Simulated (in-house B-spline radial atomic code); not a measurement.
# Tb⁸⁺: excited configurations

How much energy does it take to promote electrons of Tb⁸⁺ to other shells? Each configuration is solved by itself and compared with the reference.

Method: Dirac-Hartree-Fock, average of configuration, Fermi nucleus, basis-set limit. Code: in-house B-spline radial atomic code version 1.

## (1) The system

- element: terbium (Z = 65)
- charge: +8
- electrons: 57
- configuration: [Kr] 4d10 4f7 5s2 5p2
- Hamiltonian: Dirac-Coulomb
- nucleus: Fermi, rms radius 5.060 fm

The outer shells:

[Kr] 4d10 4f7 5s2 5p2
```
[Kr] core
4d [↑↓][↑↓][↑↓][↑↓][↑↓]
4f [↑ ][↑ ][↑ ][↑ ][↑ ][↑ ][↑ ]
5s [↑↓]
5p [↑ ][↑ ][  ]
```

The boxes draw the filling by Hund's rule, which heavy ions in jj coupling don't follow; these runs average over all states of the configuration.

Settings of the run:

```ini
Z = 65
electrons = 57.0
configuration = [Kr] 4d10 4f7 5s2 5p2
hamiltonian = dirac
method = hf
spin_polarised = False
nucleus = fermi
rms_radius = 5.06
mass_number = 159
atomic_mass = 158.925353707
speed_of_light = 137.035999084
```

From the earlier run of the reference: total energy -11695.436367 hartree. Levels, eight at most:

```tsv
orbital	occupation	energy (eV)	<r> (bohr)
4p3/2	4	-432.51	0.5796
4d3/2	4	-299.42	0.6104
4d5/2	6	-292.83	0.6204
5s1/2	2	-164.89	1.220
5p1/2	0.666667	-141.97	1.306
4f5/2	3	-138.57	0.7238
4f7/2	4	-137.66	0.7299
5p3/2	1.33333	-135.53	1.363
```

## (2) Configuration [Kr] 4d10 4f8 5s2 5g1

Changes to the settings of step 1:

```diff
@@ -2,3 +2,3 @@
 electrons = 57.0
-configuration = [Kr] 4d10 4f7 5s2 5p2
+configuration = [Kr] 4d10 4f8 5s2 5g1
 hamiltonian = dirac
```

The program writes no log. Results of the run, from its result record (rounded, main fields):

```text
status: converged
iterations: 10
energy [hartree]: {"total": -11691.7696949, "kinetic": 12784.4593844, "nuclear": -28517.7531487, "coulomb": 4287.16510979, "exact_exchange": -245.641040482}
breit [hartree]: {"gaunt": 12.2106, "retardation": -1.283915, "frequency_dependence": -0.1702877}
qed [hartree]: {"self_energy": 8.59954, "uehling": -1.409387, "wichmann_kroll": 0.04564133}
recoil [hartree]: 0.02590605
total_with_corrections [hartree]: -11673.7515949
orbitals [hartree, bohr; first row names the columns]:
  - ["name", "occ", "eps", "<r>"]
  - ["1s1/2", 2.0, -1927.1231, 0.021503]
  - ["2s1/2", 2.0, -327.90519, 0.090867]
  - ["2p1/2", 2.0, -311.09475, 0.075974]
  - ["2p3/2", 4.0, -283.5788, 0.082879]
  - ["3s1/2", 2.0, -78.342632, 0.23808]
  - ["3p1/2", 2.0, -71.024768, 0.22818]
  - ["3p3/2", 4.0, -65.232264, 0.24114]
  - ["3d3/2", 4.0, -52.826129, 0.21377]
  - ["3d5/2", 6.0, -51.577562, 0.21782]
  - ["4s1/2", 2.0, -20.196605, 0.54111]
  - ["4p1/2", 2.0, -17.251466, 0.55379]
  - ["4p3/2", 4.0, -15.949589, 0.58155]
  - ["4d3/2", 4.0, -11.090021, 0.61299]
  - ["4d5/2", 6.0, -10.850608, 0.62323]
  - ["4f5/2", 3.4286, -5.1725619, 0.73451]
  - ["4f7/2", 4.5714, -5.140574, 0.74092]
  - ["5s1/2", 2.0, -6.1092095, 1.2187]
  - ["5g7/2", 0.44444, -1.6395897, 2.9661]
  - ["5g9/2", 0.55556, -1.6397004, 2.9656]
sum_r [bohr^k]: {"-1": 438.7474, "1": 26.78326, "2": 26.70702}
energy_minus_base [hartree]: 3.66667191
energy_minus_base_with_corrections [hartree]: 3.65400127
```

Run time: 1.8 s. Hardware: 1 thread, shared host.

energy_minus_base is the energy less that of the reference run.

## (3) [Kr] 4d8 4f7 5s2 5p2 5d1 6p1

Changes to the settings of step 2:

```diff
@@ -2,3 +2,3 @@
 electrons = 57.0
-configuration = [Kr] 4d10 4f8 5s2 5g1
+configuration = [Kr] 4d8 4f7 5s2 5p2 5d1 6p1
 hamiltonian = dirac
```

From the record:

```text
status: converged
iterations: 10
energy [hartree]: {"total": -11680.0216404, "kinetic": 12774.0543162, "nuclear": -28433.9815457, "coulomb": 4220.43914313, "exact_exchange": -240.533554012}
breit [hartree]: {"gaunt": 12.21416, "retardation": -1.284565, "frequency_dependence": -0.1708883}
qed [hartree]: {"self_energy": 8.603424, "uehling": -1.409828, "wichmann_kroll": 0.04565592}
recoil [hartree]: 0.02594842
total_with_corrections [hartree]: -11661.9977332
orbitals [hartree, bohr; first row names the columns]:
  - ["name", "occ", "eps", "<r>"]
  - ["1s1/2", 2.0, -1928.4608, 0.021503]
  - ["2s1/2", 2.0, -329.3071, 0.090864]
  - ["2p1/2", 2.0, -312.49235, 0.07597]
  - ["2p3/2", 4.0, -284.97828, 0.082872]
  - ["3s1/2", 2.0, -79.672376, 0.23795]
  - ["3p1/2", 2.0, -72.360236, 0.22802]
  - ["3p3/2", 4.0, -66.561135, 0.24093]
  - ["3d3/2", 4.0, -54.151837, 0.21386]
  - ["3d5/2", 6.0, -52.90211, 0.21791]
  - ["4s1/2", 2.0, -21.236419, 0.53579]
  - ["4p1/2", 2.0, -18.240212, 0.547]
  - ["4p3/2", 4.0, -16.903804, 0.57369]
  - ["4d3/2", 3.2, -12.086761, 0.59891]
  - ["4d5/2", 4.8, -11.838302, 0.60819]
  - ["4f5/2", 3.0, -6.0602555, 0.67857]
  - ["4f7/2", 4.0, -6.0227579, 0.68346]
  - ["5s1/2", 2.0, -6.6247321, 1.1746]
  - ["5p1/2", 0.66667, -5.740405, 1.2411]
  - ["5p3/2", 1.3333, -5.4714337, 1.2924]
  - ["5d3/2", 0.4, -3.9824692, 1.5222]
  - ["5d5/2", 0.6, -3.9414249, 1.539]
  - ["6p1/2", 0.33333, -2.7349717, 2.4568]
  - ["6p3/2", 0.66667, -2.6545501, 2.5347]
sum_r [bohr^k]: {"-1": 437.4586, "1": 27.77329, "2": 27.46486}
energy_minus_base [hartree]: 15.4147264
energy_minus_base_with_corrections [hartree]: 15.4078629
```

It took 1.8 s on 1 thread, shared host.

## (4) Run with [Kr] 4d9 4f7 5s2 5p1 6s1 6f1

Changes to the settings of step 3:

```diff
@@ -2,3 +2,3 @@
 electrons = 57.0
-configuration = [Kr] 4d8 4f7 5s2 5p2 5d1 6p1
+configuration = [Kr] 4d9 4f7 5s2 5p1 6s1 6f1
 hamiltonian = dirac
```

From the record:

```text
status: converged
iterations: 10
energy [hartree]: {"total": -11684.0028022, "kinetic": 12777.7511756, "nuclear": -28448.249298, "coulomb": 4228.8097172, "exact_exchange": -242.314396955}
breit [hartree]: {"gaunt": 12.21375, "retardation": -1.284323, "frequency_dependence": -0.1705522}
qed [hartree]: {"self_energy": 8.603756, "uehling": -1.409957, "wichmann_kroll": 0.0456597}
recoil [hartree]: 0.0259352
total_with_corrections [hartree]: -11665.9785366
orbitals [hartree, bohr; first row names the columns]:
  - ["name", "occ", "eps", "<r>"]
  - ["1s1/2", 2.0, -1928.2337, 0.021503]
  - ["2s1/2", 2.0, -329.06248, 0.090866]
  - ["2p1/2", 2.0, -312.24548, 0.075973]
  - ["2p3/2", 4.0, -284.73163, 0.082877]
  - ["3s1/2", 2.0, -79.476829, 0.23801]
  - ["3p1/2", 2.0, -72.15793, 0.2281]
  - ["3p3/2", 4.0, -66.362444, 0.24103]
  - ["3d3/2", 4.0, -53.952118, 0.21393]
  - ["3d5/2", 6.0, -52.703308, 0.21799]
  - ["4s1/2", 2.0, -21.164579, 0.5376]
  - ["4p1/2", 2.0, -18.184637, 0.54948]
  - ["4p3/2", 4.0, -16.860878, 0.57649]
  - ["4d3/2", 3.6, -12.008789, 0.6036]
  - ["4d5/2", 5.4, -11.763434, 0.61318]
  - ["4f5/2", 3.0, -6.0335068, 0.69217]
  - ["4f7/2", 4.0, -5.9979084, 0.69742]
  - ["5s1/2", 2.0, -6.6773855, 1.1803]
  - ["5p1/2", 0.33333, -5.8340184, 1.257]
  - ["5p3/2", 0.66667, -5.5722755, 1.3092]
  - ["6s1/2", 1.0, -3.1962846, 2.2299]
  - ["6f5/2", 0.42857, -1.55264, 3.7169]
  - ["6f7/2", 0.57143, -1.5499461, 3.7247]
sum_r [bohr^k]: {"-1": 437.6781, "1": 29.20221, "2": 37.98868}
energy_minus_base [hartree]: 11.4335647
energy_minus_base_with_corrections [hartree]: 11.4270595
```

It took 1.7 s on 1 thread, shared host.

## (5) Run with [Kr] 4d9 4f6 5s2 5p2 6f1 7p1

Changes to the settings of step 4:

```diff
@@ -2,3 +2,3 @@
 electrons = 57.0
-configuration = [Kr] 4d9 4f7 5s2 5p1 6s1 6f1
+configuration = [Kr] 4d9 4f6 5s2 5p2 6f1 7p1
 hamiltonian = dirac
```

From the record:

```text
status: converged
iterations: 10
energy [hartree]: {"total": -11682.3774172, "kinetic": 12776.5368837, "nuclear": -28417.4677907, "coulomb": 4200.09166552, "exact_exchange": -241.538175727}
breit [hartree]: {"gaunt": 12.22325, "retardation": -1.285878, "frequency_dependence": -0.1708545}
qed [hartree]: {"self_energy": 8.603286, "uehling": -1.409795, "wichmann_kroll": 0.04565482}
recoil [hartree]: 0.02594488
total_with_corrections [hartree]: -11664.345814
orbitals [hartree, bohr; first row names the columns]:
  - ["name", "occ", "eps", "<r>"]
  - ["1s1/2", 2.0, -1928.7111, 0.021503]
  - ["2s1/2", 2.0, -329.59103, 0.090873]
  - ["2p1/2", 2.0, -312.76674, 0.075979]
  - ["2p3/2", 4.0, -285.25774, 0.082884]
  - ["3s1/2", 2.0, -80.062206, 0.23802]
  - ["3p1/2", 2.0, -72.743281, 0.2281]
  - ["3p3/2", 4.0, -66.949109, 0.24102]
  - ["3d3/2", 4.0, -54.527691, 0.21394]
  - ["3d5/2", 6.0, -53.279932, 0.21799]
  - ["4s1/2", 2.0, -21.687415, 0.53597]
  - ["4p1/2", 2.0, -18.702967, 0.5472]
  - ["4p3/2", 4.0, -17.366886, 0.57381]
  - ["4d3/2", 3.6, -12.484392, 0.59938]
  - ["4d5/2", 5.4, -12.235343, 0.60869]
  - ["4f5/2", 2.5714, -6.5130125, 0.67544]
  - ["4f7/2", 3.4286, -6.4756038, 0.68028]
  - ["5s1/2", 2.0, -7.0156842, 1.1665]
  - ["5p1/2", 0.66667, -6.1139577, 1.2351]
  - ["5p3/2", 1.3333, -5.8379871, 1.285]
  - ["6f5/2", 0.42857, -1.6273265, 3.5598]
  - ["6f7/2", 0.57143, -1.6243147, 3.5678]
  - ["7p1/2", 0.33333, -1.7554934, 3.8224]
  - ["7p3/2", 0.66667, -1.7137922, 3.9154]
sum_r [bohr^k]: {"-1": 437.2046, "1": 31.06219, "2": 48.74615}
energy_minus_base [hartree]: 13.0589497
energy_minus_base_with_corrections [hartree]: 13.0597822
```

Run time: 1.9 s. Hardware: 1 thread, shared host.

## (6) Energies above the reference

| net move | configuration | energy above the reference (eV) | with Breit, QED, recoil (eV) | largest <r> (bohr) |
| --- | --- | --- | --- | --- |
| 2×5p → 4f, 5g | [Kr] 4d10 4f8 5s2 5g1 | 99.775 | 99.430 | 2.97 |
| 4d, 5p → 6f, 6s | [Kr] 4d9 4f7 5s2 5p1 6s1 6f1 | 311.12 | 310.95 | 3.72 |
| 4d, 4f → 6f, 7p | [Kr] 4d9 4f6 5s2 5p2 6f1 7p1 | 355.35 | 355.37 | 3.92 |
| 2×4d → 5d, 6p | [Kr] 4d8 4f7 5s2 5p2 5d1 6p1 | 419.46 | 419.27 | 2.53 |

What this shows: The energies run from 99.775 eV (2×5p → 4f, 5g) to 419.46 eV (2×4d → 5d, 6p). Koopmans' estimate of the ionisation threshold is 135.53 eV; 3 configurations exceed it by over 2 % and could autoionise. Two partly filled shells share a symmetry and can mix in the average, which may lower the energy, for: 4d, 5p → 6f, 6s; 4d, 4f → 6f, 7p; 2×4d → 5d, 6p. These are averages over configurations, without correlation, not spectroscopic levels.
